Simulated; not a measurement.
# The cobalt atom (quartet): the correlation ladder, def2-SVP, part 2 of 2

Gaussian basis; def2-SVP, core rule «outside noble gas», up to 9 orbitals frozen.

### 8 CISDTQ

in.yaml

```yaml
crystal:
  periodic: [false, false, false]
  atoms:
    - {symbol: Co, position_ang: [0.000000, 0.000000, 0.000000]}
basis:
  gaussian: {orbitals: def2-SVP}
magnetization: {spin_polarized: false, initial_magnetization: 3}
correlation: {active_space: {ras: {orbitals: [3, 3, 16], electrons: 9, max_holes: 4, max_particles: 4}, fixed_orbitals: true}}
```

Run with:

```
dft run in.yaml --threads 1 --pin off --events-out ev --progress --plain --max-ram 2393MiB
```

What it wrote (excerpt; [...] marks lines left out):

```text
Functional definition: HF
  name "HF"
  cite "Fock, Z. Phys. 61, 126 (1930) doi:10.1007/BF01340294"
  parent pbe
[...]
237 factors; integrals over basis functions are off by at most 1.3e-4 eV
[...]
mean field -37584.50951237 eV, -1381.2052488842 hartree, gradient 1.8e-6 eV, S^2 3.750000; 14 other end points of the search recorded, 0 dependent functions left out
reference -37584.50951237 eV, -1381.2052488842 hartree; 15, 12 occupied and 16, 19 virtual orbitals, 237 factors
state -37588.84201797 eV, -1381.3644655281 hartree
Total energy: -37588.84201797 eV, -1381.3644655281 hartree
```

It took 2.1 min on 1 thread of Intel Xeon Platinum 8259CL at 2.50GHz, shared host.

From the report: 596,509 determinants.

### 9 CASSCF and MRCISD+Q, 9 electrons in 6 orbitals

in.yaml

```yaml
crystal:
  periodic: [false, false, false]
  atoms:
    - {symbol: Co, position_ang: [0.000000, 0.000000, 0.000000]}
basis:
  gaussian: {orbitals: def2-SVP}
magnetization: {spin_polarized: false, initial_magnetization: 3}
correlation: {method: fic_mrcisd_q, electrons: outside_noble_gas, active_space: {window: {electrons: 9, orbitals: 6}, shells: [{species: Co, l: s, shell: 4}, {species: Co, l: d, shell: 3}]}}
```

Launched as before.

What it wrote (excerpt; [...] marks lines left out):

```text
Functional definition: HF
  name "HF"
  cite "Fock, Z. Phys. 61, 126 (1930) doi:10.1007/BF01340294"
  parent pbe
[...]
327 factors; integrals over basis functions are off by at most 3.3e-8 eV
[...]
mean field -37584.50951347 eV, -1381.2052489246 hartree, gradient 3.2e-7 eV, S^2 3.750000; 13 other end points of the search recorded, 0 dependent functions left out
reference -37584.50951347 eV, -1381.2052489246 hartree; 15, 12 occupied and 16, 19 virtual orbitals, 327 factors
state -37584.50951347 eV, -1381.2052489246 hartree
contracted CI cycle   1: correlation 0.00000000 eV, 0.0000000000 hartree, residual 2.55e1 eV
contracted CI cycle   2: correlation -3.88762402 eV, -0.1428675475 hartree, residual 2.47e0 eV
contracted CI cycle   3: correlation -4.01118968 eV, -0.1474085020 hartree, residual 8.44e-1 eV
contracted CI cycle   4: correlation -4.02399896 eV, -0.1478792340 hartree, residual 2.58e-1 eV
contracted CI cycle   5: correlation -4.02471503 eV, -0.1479055493 hartree, residual 4.53e-2 eV
contracted CI cycle   6: correlation -4.02474286 eV, -0.1479065721 hartree, residual 8.89e-3 eV
contracted CI cycle   7: correlation -4.02474383 eV, -0.1479066076 hartree, residual 1.82e-3 eV
contracted CI cycle   8: correlation -4.02474387 eV, -0.1479066091 hartree, residual 3.01e-4 eV
contracted CI cycle   9: correlation -4.02474387 eV, -0.1479066091 hartree, residual 7.42e-5 eV
state -37584.50951347 eV, -1381.2052489246 hartree; corrected -37588.79937649 eV, -1381.3628984825 hartree
Total energy: -37588.79937649 eV, -1381.3628984825 hartree
Checks for a lower state left out: starts, orbital_swaps
```

It took 3.2 s on 1 thread of Intel Xeon Platinum 8259CL at 2.50GHz, shared host.

From the report: 6 determinants; active occupations 2.00, 2.00, 2.00, 1.00, 1.00, 1.00.

### 10 CASSCF and MRCISD+Q(relaxed), 9 electrons in 6 orbitals

in.yaml

```yaml
crystal:
  periodic: [false, false, false]
  atoms:
    - {symbol: Co, position_ang: [0.000000, 0.000000, 0.000000]}
basis:
  gaussian: {orbitals: def2-SVP}
magnetization: {spin_polarized: false, initial_magnetization: 3}
correlation: {method: fic_mrcisd_q_relaxed, electrons: outside_noble_gas, active_space: {window: {electrons: 9, orbitals: 6}, shells: [{species: Co, l: s, shell: 4}, {species: Co, l: d, shell: 3}]}}
```

Same command.

What it wrote (excerpt; [...] marks lines left out):

```text
Functional definition: HF
  name "HF"
  cite "Fock, Z. Phys. 61, 126 (1930) doi:10.1007/BF01340294"
  parent pbe
[...]
327 factors; integrals over basis functions are off by at most 3.3e-8 eV
[...]
mean field -37584.50951347 eV, -1381.2052489246 hartree, gradient 3.2e-7 eV, S^2 3.750000; 13 other end points of the search recorded, 0 dependent functions left out
reference -37584.50951347 eV, -1381.2052489246 hartree; 15, 12 occupied and 16, 19 virtual orbitals, 327 factors
state -37584.50951347 eV, -1381.2052489246 hartree
contracted CI cycle   1: correlation 0.00000000 eV, 0.0000000000 hartree, residual 2.55e1 eV
contracted CI cycle   2: correlation -3.88762402 eV, -0.1428675475 hartree, residual 2.47e0 eV
contracted CI cycle   3: correlation -4.01119074 eV, -0.1474085408 hartree, residual 8.44e-1 eV
contracted CI cycle   4: correlation -4.02400056 eV, -0.1478792929 hartree, residual 2.58e-1 eV
contracted CI cycle   5: correlation -4.02471660 eV, -0.1479056071 hartree, residual 4.53e-2 eV
contracted CI cycle   6: correlation -4.02474444 eV, -0.1479066300 hartree, residual 8.89e-3 eV
contracted CI cycle   7: correlation -4.02474541 eV, -0.1479066656 hartree, residual 1.81e-3 eV
contracted CI cycle   8: correlation -4.02474544 eV, -0.1479066670 hartree, residual 2.97e-4 eV
contracted CI cycle   9: correlation -4.02474545 eV, -0.1479066671 hartree, residual 7.21e-5 eV
state -37584.50951347 eV, -1381.2052489246 hartree; corrected -37588.79937849 eV, -1381.3628985561 hartree
Total energy: -37588.79937849 eV, -1381.3628985561 hartree
Checks for a lower state left out: starts, orbital_swaps
```

Run time: 3.4 s. Hardware: 1 thread of Intel Xeon Platinum 8259CL at 2.50GHz, shared host.

From the report: 6 determinants; active occupations 2.00, 2.00, 2.00, 1.00, 1.00, 1.00.

### 11 CASSCF and NEVPT4(SD), 9 electrons in 6 orbitals

in.yaml

```yaml
crystal:
  periodic: [false, false, false]
  atoms:
    - {symbol: Co, position_ang: [0.000000, 0.000000, 0.000000]}
basis:
  gaussian: {orbitals: def2-SVP}
magnetization: {spin_polarized: false, initial_magnetization: 3}
correlation: {method: fic_nevpt4_sd, electrons: outside_noble_gas, active_space: {window: {electrons: 9, orbitals: 6}, shells: [{species: Co, l: s, shell: 4}, {species: Co, l: d, shell: 3}]}}
```

Same command.

What it wrote (excerpt; [...] marks lines left out):

```text
Functional definition: HF
  name "HF"
  cite "Fock, Z. Phys. 61, 126 (1930) doi:10.1007/BF01340294"
  parent pbe
[...]
327 factors; integrals over basis functions are off by at most 3.3e-8 eV
[...]
mean field -37584.50951347 eV, -1381.2052489246 hartree, gradient 3.2e-7 eV, S^2 3.750000; 13 other end points of the search recorded, 0 dependent functions left out
reference -37584.50951347 eV, -1381.2052489246 hartree; 15, 12 occupied and 16, 19 virtual orbitals, 327 factors
state -37584.50951347 eV, -1381.2052489246 hartree
state -37584.50951347 eV, -1381.2052489246 hartree; corrected -37588.63544115 eV, -1381.3568739701 hartree
Total energy: -37588.63544115 eV, -1381.3568739701 hartree
Checks for a lower state left out: starts, orbital_swaps
```

It took 2.9 s on 1 thread of Intel Xeon Platinum 8259CL at 2.50GHz, shared host.

From the report: 6 determinants; active occupations 2.00, 2.00, 2.00, 1.00, 1.00, 1.00.

### 12 CASSCF and NEVPT2, 9 electrons in 6 orbitals

in.yaml

```yaml
crystal:
  periodic: [false, false, false]
  atoms:
    - {symbol: Co, position_ang: [0.000000, 0.000000, 0.000000]}
basis:
  gaussian: {orbitals: def2-SVP}
magnetization: {spin_polarized: false, initial_magnetization: 3}
correlation: {method: sc_nevpt2, electrons: outside_noble_gas, active_space: {window: {electrons: 9, orbitals: 6}, shells: [{species: Co, l: s, shell: 4}, {species: Co, l: d, shell: 3}]}}
```

Launched as before.

What it wrote (excerpt; [...] marks lines left out):

```text
Functional definition: HF
  name "HF"
  cite "Fock, Z. Phys. 61, 126 (1930) doi:10.1007/BF01340294"
  parent pbe
[...]
327 factors; integrals over basis functions are off by at most 3.3e-8 eV
[...]
mean field -37584.50951347 eV, -1381.2052489246 hartree, gradient 3.2e-7 eV, S^2 3.750000; 13 other end points of the search recorded, 0 dependent functions left out
reference -37584.50951347 eV, -1381.2052489246 hartree; 15, 12 occupied and 16, 19 virtual orbitals, 327 factors
state -37584.50951347 eV, -1381.2052489246 hartree
state -37584.50951347 eV, -1381.2052489246 hartree; corrected -37587.79646506 eV, -1381.3260421673 hartree
Total energy: -37587.79646506 eV, -1381.3260421673 hartree
Checks for a lower state left out: starts, orbital_swaps
```

Wall time 2.9 s (1 thread of Intel Xeon Platinum 8259CL at 2.50GHz, shared host).

From the report: 6 determinants; active occupations 2.00, 2.00, 2.00, 1.00, 1.00, 1.00.

### 13 Natural occupations

Natural occupations of the CASSCF valence state about the gap (report; correlated orbitals 1 to 6): 2.000, 2.000, 2.000, 1.000, 1.000, 1.000. The count of effectively unpaired electrons, Σ n²(2 − n)², is 3.00; a single determinant of this spin has 3.

### 14 Misses and costs

No level here is safe as a reference; RCCSDT(Q) serves as a yardstick only. Rows without a time come out of other runs: HF, MP2 and CCSD of CCSD(T), CCSDT of CCSDT(Q), CASSCF and MRCISD of the multireference runs.

Differences are taken before rounding.

| method | energy from the lowest RHF (kJ/mol) | from RCCSDT(Q) (kJ/mol) | time |
| --- | --- | --- | --- |
| RHF | 0.0 | +419.1 |  |
| UHF | -15.2 | +403.9 |  |
| RMP2 | -374.9 | +44.3 |  |
| UMP2 | -386.2 | +32.9 |  |
| CISD | -388.6 | +30.6 | 4.1 s |
| RCCSD | -409.0 | +10.2 |  |
| UCCSD | -419.0 | +0.2 |  |
| RCCSD(T) | -419.1 | 0.0 | 7 s |
| UCCSD(T) | -429.0 | -9.9 | 6 s |
| RCCSDT | -419.8 | -0.7 |  |
| UCCSDT | -429.7 | -10.6 |  |
| CISDTQ | -418.0 | +1.1 | 2.1 min |
| RCCSDT(Q) | -419.1 | 0 | 11 s |
| UCCSDT(Q) | -429.1 | -10.0 | 9.5 s |
| CASSCF valence | 0.0 | +419.1 |  |
| NEVPT2 valence | -317.1 | +102.0 | 2.9 s |
| NEVPT4(SD) valence | -398.1 | +21.0 | 2.9 s |
| MRCISD valence | -388.3 | +30.8 |  |
| MRCISD+Q valence | -413.9 | +5.2 | 3.2 s |
| MRCISD+Q(relaxed) valence | -413.9 | +5.2 | 3.4 s |

Among the levels timed on like hardware and quicker than the yardstick, those that no quicker one beats, quickest first: NEVPT4(SD) valence (2.9 s, +21.0 kJ/mol); MRCISD+Q valence (3.2 s, +5.2 kJ/mol); MRCISD+Q(relaxed) valence (3.4 s, +5.2 kJ/mol); RCCSD(T) (7 s, 0.0 kJ/mol).

### 15 What came out

This closing draws on all 2 parts.

| quantity | value |
| --- | --- |
| RCCSDT(Q) below the RHF energy | -4.3439 eV |
| RMP2 from RCCSDT(Q) | +44.3 kJ/mol |
| UMP2 from RCCSDT(Q) | +32.9 kJ/mol |
| RCCSD from RCCSDT(Q) | +10.2 kJ/mol |
| RCCSD(T) from RCCSDT(Q) | 0.0 kJ/mol |
| UCCSD(T) from RCCSDT(Q) | -9.9 kJ/mol |
| UCCSDT(Q) from RCCSDT(Q) | -10.0 kJ/mol |
| NEVPT2 valence from RCCSDT(Q) | +102.0 kJ/mol |
| NEVPT4(SD) valence from RCCSDT(Q) | +21.0 kJ/mol |
| MRCISD+Q valence from RCCSDT(Q) | +5.2 kJ/mol |
| T1 diagnostic | 0.018 |
| effectively unpaired electrons | 3.00 |

RCCSD(T) lands 0.0 kJ/mol from the yardstick (0.0 % of the correlation energy). CCSD(T) misses by 0.0 kJ/mol on the restricted determinant and by -9.9 kJ/mol on the unrestricted one; the two need not hold the same state or core. One determinant dominates.
